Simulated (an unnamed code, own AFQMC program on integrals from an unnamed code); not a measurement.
**The zirconium atom (triplet): quantum Monte Carlo beside coupled cluster, def2-TZVPP**

How near does AFQMC come to the top of the ladder for the zirconium atom (triplet)?

Method: def2-TZVPP, frozen cores; program: unnamed code, Gaussian basis, and an in-house AFQMC program on its integrals; all values are calculated.

The runs, in order: Full CI; PBE (unrestricted); CCSD(T) on UHF; Full CI; r2SCAN (unrestricted); PBE0 (unrestricted); B3LYP (unrestricted); wB97M-V (unrestricted); B2PLYP (unrestricted); Full CI (quintet); CCSDT(Q) on UHF; Phaseless AFQMC, CISD trial on UHF; Phaseless AFQMC, single-determinant trial on UHF; Free-projection AFQMC, CISD trial on UHF.

## 1. The atom

A free atom, in its lowest state of this spin that the program finds. No spin-orbit coupling is included. Elements past krypton take def2 core potentials.

1 atom, charge 0, spin multiplicity 3.

## 2. Full CI

The input, in.yaml:

```yaml
crystal:
  periodic: [false, false, false]
  atoms:
    - {symbol: Zr, position_ang: [0.000000, 0.000000, 0.000000]}
basis:
  gaussian: {orbitals: def2-TZVPP}
magnetization: {spin_polarized: false, initial_magnetization: 2}
correlation: {method: fci, electrons: outside_noble_gas}
```

On the command line:

```console
$ dft run in.yaml --threads 1 --pin off --events-out ev --progress --plain --max-ram 24576MiB --backend cuda --devices 0, --max-vram 18GiB
```

The log of the run, cut to the lines that bear on the results:

```text
Functional definition: HF
  name "HF"
  cite "Fock, Z. Phys. 61, 126 (1930) doi:10.1007/BF01340294"
  parent pbe
[...]
603 factors; integrals over basis functions are off by at most 2.2e-8 eV
[...]
mean field -1263.66633786 eV, -46.4388813727 hartree, gradient 3.0e-6 eV, S^2 2.000000; 11 other end points of the search recorded, 0 dependent functions left out
[...]
determinant -1263.66633786 eV, -46.4388813727 hartree, with singles and doubles -1265.31086387 eV, -46.4993165888 hartree
determinant -1263.45251749 eV, -46.4310236188 hartree, with singles and doubles -1265.18597425 eV, -46.4947269798 hartree
determinant -1263.66633786 eV, -46.4388813727 hartree, with singles and doubles -1265.26271942 eV, -46.4975473129 hartree
determinant -1263.45251749 eV, -46.4310236188 hartree, with singles and doubles -1265.16893130 eV, -46.4941006631 hartree
4 core orbitals not correlated: weight in the atoms' cores, before any rotation towards them, 1.000 or more for the frozen orbitals, at most 0.000 for the correlated occupied ones
reference -1263.66633786 eV, -46.4388813727 hartree; 3, 1 occupied and 49, 51 virtual orbitals, 603 factors
state -1265.38434407 eV, -46.5020169363 hartree
Total energy: -1265.38434407 eV, -46.5020169363 hartree
```

Wall time 37 s (1 × NVIDIA H100 80GB HBM3 with 1 thread of AMD EPYC 7R13 (Zen 3), shared host); peak host memory 1.6 GiB.

From the report: 219,104 determinants, symmetry B2g.

## 3. PBE (unrestricted)

The input, in.yaml:

```yaml
crystal:
  periodic: [false, false, false]
  atoms:
    - {symbol: Zr, position_ang: [0.000000, 0.000000, 0.000000]}
basis:
  gaussian: {orbitals: def2-TZVPP}
magnetization: {spin_polarized: true, initial_magnetization: 2}
hamiltonian: {xc: {name: PBE}}
output: {orbitals: {seedname: orbitals}}
```

On the command line:

```console
$ dft run in.yaml --threads 1 --pin off --events-out ev --progress --plain --max-ram 8192MiB --backend cpu
```

The log of the run, cut to the lines that bear on the results:

```text
Functional definition: PBE
  name "PBE"
  cite "Perdew, Burke & Ernzerhof, Phys. Rev. Lett. 77, 3865 (1996) doi:10.1103/PhysRevLett.77.3865"
  parent pbe
[...]
312 factors; their error is unknown
[...]
mean field -1276.24946336 eV, -46.9013027056 hartree, gradient 4.3e-6 eV, S^2 2.431277; 17 other end points of the search recorded, 0 dependent functions left out
reference -1276.24948970 eV, -46.9013036734 hartree; 7, 5 occupied and 49, 51 virtual orbitals, 312 factors
Total energy: -1276.24948970 eV, -46.9013036734 hartree
```

Run time: 18 s. Hardware: 1 thread of AMD EPYC 7R13 (Zen 3), shared host; peak memory 1.6 GiB.

From the report: ⟨S²⟩ of the determinant 2.431 (pure triplet: 2.00).

## 4. CCSD(T) on UHF

in.yaml: that of step 3 with these lines changed.

```diff
@@ -7,3 +7,2 @@
 magnetization: {spin_polarized: true, initial_magnetization: 2}
-hamiltonian: {xc: {name: PBE}}
-output: {orbitals: {seedname: orbitals}}
+correlation: {method: ccsd_t, electrons: outside_noble_gas, hamiltonian_folder: ham}
```

On the command line:

```console
$ dft run in.yaml --threads 1 --pin off --events-out ev --progress --plain --max-ram 24576MiB --backend cuda --devices 0, --max-vram 18GiB
```

The log of the run, cut to the lines that bear on the results:

```text
Functional definition: HF
  name "HF"
  cite "Fock, Z. Phys. 61, 126 (1930) doi:10.1007/BF01340294"
  parent pbe
[...]
372 factors; integrals over basis functions are off by at most 2.1e-4 eV
[...]
mean field -1263.82057331 eV, -46.4445494207 hartree, gradient 8.6e-6 eV, S^2 2.015796; 32 other end points of the search recorded, 0 dependent functions left out
determinant -1263.82057331 eV, -46.4445494207 hartree, with singles and doubles -1265.42928560 eV, -46.5036685069 hartree
determinant -1263.62114348 eV, -46.4372205098 hartree, with singles and doubles -1265.30313978 eV, -46.4990327338 hartree
determinant -1263.25661945 eV, -46.4238244987 hartree, with singles and doubles -1264.83643128 eV, -46.4818815127 hartree
determinant -1263.25641235 eV, -46.4238168879 hartree, with singles and doubles -1264.84095635 eV, -46.4820478057 hartree
[...]
determinant -1260.86028437 eV, -46.3357608087 hartree, with singles and doubles -1261.90605437 eV, -46.3741921473 hartree
determinant -1260.78793820 eV, -46.3331021362 hartree, with singles and doubles -1261.87456412 eV, -46.3730349022 hartree
determinant -1263.82057331 eV, -46.4445494207 hartree, with singles and doubles -1265.37370536 eV, -46.5016259710 hartree
determinant -1263.62114348 eV, -46.4372205098 hartree, with singles and doubles -1265.25972795 eV, -46.4974373782 hartree
4 core orbitals not correlated: weight in the atoms' cores, before any rotation towards them, 0.999 or more for the frozen orbitals, at most 0.000 for the correlated occupied ones
reference -1263.82057331 eV, -46.4445494207 hartree; 3, 1 occupied and 49, 51 virtual orbitals, 372 factors
second order -1.21630398 eV of doubles, -0.00000000 eV of singles
cycle   1  -1.55313185 eV  change    2.1e-7 eV  update   3.5e-6
perturbative correction -0.08007072 eV, -0.0029425447 hartree
Total energy: -1265.45377588 eV, -46.5045685081 hartree
```

It took 28 s on 1 × NVIDIA H100 80GB HBM3 with 1 thread of AMD EPYC 7R13 (Zen 3), shared host; peak host memory 1.6 GiB.

From the report: ⟨S²⟩ of the determinant 2.016 (pure triplet: 2.00); correlation -1.6332 eV; T1 0.028; largest double amplitude 0.09.

This run also writes the integrals to the folder ham.

## 5. Full CI

The input, in.yaml:

```yaml
hamiltonian:
  integrals:
    folder: ../ham
correlation: {method: fci}
```

Same command.

The log of the run:

```text
Functional definition: HF
  name "HF"
  cite "Fock, Z. Phys. 61, 126 (1930) doi:10.1007/BF01340294"
  parent pbe
  exchange = exact_x
  correlation = 0
reference -1263.82057331 eV, -46.4445494207 hartree; 3, 1 occupied and 49, 51 virtual orbitals, 372 factors
state -1265.48923451 eV, -46.5058715888 hartree
Total energy: -1265.48923451 eV, -46.5058715888 hartree
```

Run time: 20 s. Hardware: 1 × NVIDIA H100 80GB HBM3 with 1 thread of AMD EPYC 7R13 (Zen 3), shared host; peak host memory 1.6 GiB.

From the report: 143,436 determinants.

## 6. r2SCAN (unrestricted)

The input, in.yaml:

```yaml
crystal:
  periodic: [false, false, false]
  atoms:
    - {symbol: Zr, position_ang: [0.000000, 0.000000, 0.000000]}
basis:
  gaussian: {orbitals: def2-TZVPP}
magnetization: {spin_polarized: true, initial_magnetization: 2}
hamiltonian: {xc: {name: r2SCAN}}
```

On the command line:

```console
$ dft run in.yaml --threads 1 --pin off --events-out ev --progress --plain --max-ram 8192MiB --backend cpu
```

The log of the run, cut to the lines that bear on the results:

```text
Functional definition: r2SCAN
  name "r2SCAN"
  cite "Furness, Kaplan, Ning, Perdew & Sun, J. Phys. Chem. Lett. 11, 8208 (2020) doi:10.1021/acs.jpclett.0c02405"
  cite "Furness, Kaplan, Ning, Perdew & Sun, J. Phys. Chem. Lett. 11, 9248 (2020) doi:10.1021/acs.jpclett.0c03077"
  parent r2scan
[...]
312 factors; their error is unknown
[...]
mean field -1276.65261998 eV, -46.9161184381 hartree, gradient 5.6e-6 eV, S^2 2.648556; 18 other end points of the search recorded, 0 dependent functions left out
reference -1276.65264805 eV, -46.9161194697 hartree; 7, 5 occupied and 49, 51 virtual orbitals, 312 factors
Total energy: -1276.65264805 eV, -46.9161194697 hartree
```

Wall time 31 s (1 thread of AMD EPYC 7R13 (Zen 3), shared host); peak memory 1.6 GiB.

From the report: ⟨S²⟩ of the determinant 2.649 (pure triplet: 2.00). The determinant is far from a pure spin state, so its energy mixes those of several spin states (harmless only where they are near-degenerate, as at dissociation).

## 7. PBE0 (unrestricted)

in.yaml: that of step 6 with these lines changed.

```diff
@@ -7,2 +7,3 @@
 magnetization: {spin_polarized: true, initial_magnetization: 2}
-hamiltonian: {xc: {name: r2SCAN}}
+hamiltonian: {xc: {name: PBE0}}
+output: {orbitals: {seedname: orbitals}}
```

Same command.

The log of the run, cut to the lines that bear on the results:

```text
Functional definition: PBE0
  name "PBE0"
  cite "Adamo & Barone, J. Chem. Phys. 110, 6158 (1999) doi:10.1063/1.478522"
  cite "Perdew, Burke & Ernzerhof, Phys. Rev. Lett. 77, 3865 (1996) doi:10.1103/PhysRevLett.77.3865"
  parent pbe
[...]
390 factors; their error is unknown
[...]
mean field -1275.75328053 eV, -46.8830683230 hartree, gradient 8.6e-6 eV, S^2 2.246844; 7 other end points of the search recorded, 0 dependent functions left out
reference -1275.75330022 eV, -46.8830690463 hartree; 7, 5 occupied and 49, 51 virtual orbitals, 390 factors
Total energy: -1275.75330022 eV, -46.8830690463 hartree
```

Wall time 7 s (1 thread of AMD EPYC 7R13 (Zen 3), shared host); peak memory 1.6 GiB.

From the report: ⟨S²⟩ of the determinant 2.247 (pure triplet: 2.00).

## 8. B3LYP (unrestricted)

in.yaml: that of step 7 with these lines changed.

```diff
@@ -7,3 +7,2 @@
 magnetization: {spin_polarized: true, initial_magnetization: 2}
-hamiltonian: {xc: {name: PBE0}}
-output: {orbitals: {seedname: orbitals}}
+hamiltonian: {xc: {name: B3LYP}}
```

Launched as before.

The log of the run, cut to the lines that bear on the results:

```text
Functional definition: B3LYP
  name "B3LYP"
  cite "Stephens, Devlin, Chabalowski & Frisch, J. Phys. Chem. 98, 11623 (1994) doi:10.1021/j100096a001"
  cite "Becke, Phys. Rev. A 38, 3098 (1988) doi:10.1103/PhysRevA.38.3098"
  cite "Lee, Yang & Parr, Phys. Rev. B 37, 785 (1988) doi:10.1103/PhysRevB.37.785"
  cite "Vosko, Wilk & Nusair, Can. J. Phys. 58, 1200 (1980) doi:10.1139/p80-159"
[...]
346 factors; their error is unknown
[...]
mean field -1276.74534145 eV, -46.9195258892 hartree, gradient 4.3e-6 eV, S^2 2.003566; 6 other end points of the search recorded, 0 dependent functions left out
reference -1276.74548498 eV, -46.9195311639 hartree; 7, 5 occupied and 49, 51 virtual orbitals, 346 factors
Total energy: -1276.74548498 eV, -46.9195311639 hartree
```

It took 3.6 s on 1 thread of AMD EPYC 7R13 (Zen 3), shared host; peak memory 1.6 GiB.

From the report: ⟨S²⟩ of the determinant 2.004 (pure triplet: 2.00).

## 9. wB97M-V (unrestricted)

in.yaml: that of step 8 with these lines changed.

```diff
@@ -7,2 +7,3 @@
 magnetization: {spin_polarized: true, initial_magnetization: 2}
-hamiltonian: {xc: {name: B3LYP}}
+hamiltonian: {xc: {name: wB97M-V}}
+output: {orbitals: {seedname: orbitals}}
```

Launched as before.

The log of the run, cut to the lines that bear on the results:

```text
Functional definition: wB97M-V
  name "wB97M-V"
  cite "Mardirossian & Head-Gordon, J. Chem. Phys. 144, 214110 (2016) doi:10.1063/1.4952647"
  cite "Becke, J. Chem. Phys. 107, 8554 (1997) doi:10.1063/1.475007"
  cite "Vydrov & Van Voorhis, J. Chem. Phys. 133, 244103 (2010) doi:10.1063/1.3521275"
  # Of w^i u^j: cxij and so on, Table III.
[...]
  gx(w, u) = 1 - cx + cx01*u + cx10*w
  gss(w, u) = css00 + css04*u^4 + css10*w + css20*w^2 + css43*w^4*u^3
  gos(w, u) = cos00 + cos10*w + (cos20 + cos21*u)*w^2 + (cos60 + cos61*u)*w^6
[...]
      + integral(e_c_pw_mod_opposite_spin*gos(b97_w_opposite, b97_u_opposite)) + vv10(b, c)
330 factors; their error is unknown
88 factors; integrals over basis functions are off by at most 2.0e-4 eV
[...]
mean field -1273.97244963 eV, -46.8176239945 hartree, gradient 1.3e-5 eV, S^2 2.002575; 5 other end points of the search recorded, 0 dependent functions left out
reference -1273.97247870 eV, -46.8176250627 hartree; 7, 5 occupied and 49, 51 virtual orbitals, 330 factors
Total energy: -1273.97247870 eV, -46.8176250627 hartree
```

Run time: 15 s. Hardware: 1 thread of AMD EPYC 7R13 (Zen 3), shared host; peak memory 1.6 GiB.

From the report: ⟨S²⟩ of the determinant 2.003 (pure triplet: 2.00).

## 10. B2PLYP (unrestricted)

in.yaml: that of step 9 with these lines changed.

```diff
@@ -7,3 +7,3 @@
 magnetization: {spin_polarized: true, initial_magnetization: 2}
-hamiltonian: {xc: {name: wB97M-V}}
-output: {orbitals: {seedname: orbitals}}
+hamiltonian: {xc: {name: B2PLYP}}
+correlation: {electrons: outside_noble_gas}
```

Launched as before.

The log of the run, cut to the lines that bear on the results:

```text
Functional definition: B2PLYP
  name "B2PLYP"
  cite "Grimme, J. Chem. Phys. 124, 034108 (2006) doi:10.1063/1.2148954"
  cite "Becke, Phys. Rev. A 38, 3098 (1988) doi:10.1103/PhysRevA.38.3098"
  cite "Lee, Yang & Parr, Phys. Rev. B 37, 785 (1988) doi:10.1103/PhysRevB.37.785"
[...]
372 factors; integrals over basis functions are off by at most 2.1e-4 eV
[...]
mean field -1271.59714378 eV, -46.7303331145 hartree, gradient 5.6e-6 eV, S^2 2.005946; 6 other end points of the search recorded, 0 dependent functions left out
4 core orbitals not correlated: weight in the atoms' cores, before any rotation towards them, 1.000 or more for the frozen orbitals, at most 0.000 for the correlated occupied ones
reference -1271.59723144 eV, -46.7303363359 hartree; 3, 1 occupied and 49, 51 virtual orbitals, 372 factors
second order -1.65871876 eV of doubles, -0.00000000 eV of singles
Total energy: -1272.04508551 eV, -46.7467946692 hartree
```

Run time: 3.8 s. Hardware: 1 thread of AMD EPYC 7R13 (Zen 3), shared host; peak memory 1.6 GiB.

From the report: ⟨S²⟩ of the determinant 2.006 (pure triplet: 2.00).

## 11. Full CI (quintet)

The input, in.yaml:

```yaml
crystal:
  periodic: [false, false, false]
  atoms:
    - {symbol: Zr, position_ang: [0.000000, 0.000000, 0.000000]}
basis:
  gaussian: {orbitals: def2-TZVPP}
magnetization: {spin_polarized: false, initial_magnetization: 4}
correlation: {method: fci, electrons: outside_noble_gas}
```

On the command line:

```console
$ dft run in.yaml --threads 1 --pin off --events-out ev --progress --plain --max-ram 24576MiB --backend cuda --devices 0, --max-vram 18GiB
```

The log of the run, cut to the lines that bear on the results:

```text
Functional definition: HF
  name "HF"
  cite "Fock, Z. Phys. 61, 126 (1930) doi:10.1007/BF01340294"
  parent pbe
[...]
603 factors; integrals over basis functions are off by at most 2.2e-8 eV
[...]
mean field -1263.67422127 eV, -46.4391710827 hartree, gradient 1.7e-6 eV, S^2 6.000000; 24 other end points of the search recorded, 0 dependent functions left out
[...]
determinant -1263.67422127 eV, -46.4391710827 hartree, with singles and doubles -1264.63124853 eV, -46.4743411857 hartree
determinant -1263.48771638 eV, -46.4323171542 hartree, with singles and doubles -1264.54301566 eV, -46.4710986874 hartree
determinant -1262.90341750 eV, -46.4108445665 hartree, with singles and doubles -1264.18553159 eV, -46.4579613901 hartree
determinant -1262.64374167 eV, -46.4013016557 hartree, with singles and doubles -1263.37622371 eV, -46.4282198740 hartree
determinant -1262.56966429 eV, -46.3985793624 hartree, with singles and doubles -1263.36702585 eV, -46.4278818589 hartree
determinant -1263.67422127 eV, -46.4391710827 hartree, with singles and doubles -1264.62894977 eV, -46.4742567076 hartree
determinant -1263.48771638 eV, -46.4323171542 hartree, with singles and doubles -1264.54013990 eV, -46.4709930052 hartree
determinant -1262.90341750 eV, -46.4108445665 hartree, with singles and doubles -1264.22029156 eV, -46.4592387954 hartree
determinant -1262.64374167 eV, -46.4013016557 hartree, with singles and doubles -1263.38691454 eV, -46.4286127550 hartree
determinant -1262.56966429 eV, -46.3985793624 hartree, with singles and doubles -1263.40967649 eV, -46.4294492413 hartree
4 core orbitals not correlated: weight in the atoms' cores, before any rotation towards them, 1.000 or more for the frozen orbitals, at most 0.000 for the correlated occupied ones
reference -1263.67422127 eV, -46.4391710827 hartree; 4, 0 occupied and 48, 52 virtual orbitals, 603 factors
state -1264.65891613 eV, -46.4753579514 hartree
Total energy: -1264.65891613 eV, -46.4753579514 hartree
```

Wall time 48 s (1 × NVIDIA H100 80GB HBM3 with 1 thread of AMD EPYC 7R13 (Zen 3), shared host); peak host memory 1.6 GiB.

From the report: 33,672 determinants, symmetry Ag.

## 12. CCSDT(Q) on UHF

The input, in.yaml:

```yaml
crystal:
  periodic: [false, false, false]
  atoms:
    - {symbol: Zr, position_ang: [0.000000, 0.000000, 0.000000]}
basis:
  gaussian: {orbitals: def2-TZVPP}
magnetization: {spin_polarized: true, initial_magnetization: 2}
correlation: {method: ccsdt_q, electrons: outside_noble_gas}
```

Same command.

The log of the run, cut to the lines that bear on the results:

```text
Functional definition: HF
  name "HF"
  cite "Fock, Z. Phys. 61, 126 (1930) doi:10.1007/BF01340294"
  parent pbe
[...]
603 factors; integrals over basis functions are off by at most 2.2e-8 eV
[...]
mean field -1263.82057351 eV, -46.4445494281 hartree, gradient 2.5e-6 eV, S^2 2.015796; 29 other end points of the search recorded, 0 dependent functions left out
determinant -1263.82057351 eV, -46.4445494281 hartree, with singles and doubles -1265.43167125 eV, -46.5037561781 hartree
determinant -1263.62114410 eV, -46.4372205323 hartree, with singles and doubles -1265.30170967 eV, -46.4989801780 hartree
determinant -1263.25662058 eV, -46.4238245402 hartree, with singles and doubles -1264.84922023 eV, -46.4823514980 hartree
determinant -1263.25641347 eV, -46.4238169291 hartree, with singles and doubles -1264.84609869 eV, -46.4822367833 hartree
[...]
determinant -1260.86028561 eV, -46.3357608545 hartree, with singles and doubles -1261.90012184 eV, -46.3739741312 hartree
determinant -1260.78793932 eV, -46.3331021772 hartree, with singles and doubles -1261.87820527 eV, -46.3731687119 hartree
determinant -1263.82057351 eV, -46.4445494281 hartree, with singles and doubles -1265.37370840 eV, -46.5016260826 hartree
determinant -1263.62114410 eV, -46.4372205323 hartree, with singles and doubles -1265.25972774 eV, -46.4974373705 hartree
4 core orbitals not correlated: weight in the atoms' cores, before any rotation towards them, 0.999 or more for the frozen orbitals, at most 0.000 for the correlated occupied ones
reference -1263.82057351 eV, -46.4445494281 hartree; 3, 1 occupied and 49, 51 virtual orbitals, 603 factors
second order -1.21631345 eV of doubles, -0.00000000 eV of singles
cycle   1  -1.40945242 eV  change   -1.9e-1 eV  update   7.4e-2
[...]
cycle   4  -1.66476168 eV  change    1.7e-8 eV  update   4.7e-7
perturbative correction -0.00285751 eV, -0.0001050114 hartree
Total energy: -1265.48819270 eV, -46.5058333029 hartree
```

Run time: 45 s. Hardware: 1 × NVIDIA H100 80GB HBM3 with 1 thread of AMD EPYC 7R13 (Zen 3), shared host; peak host memory 1.6 GiB.

From the report: ⟨S²⟩ of the determinant 2.016 (pure triplet: 2.00); correlation -1.6676 eV; T1 0.029; largest double amplitude 0.10.

[end of part 1 of 2]
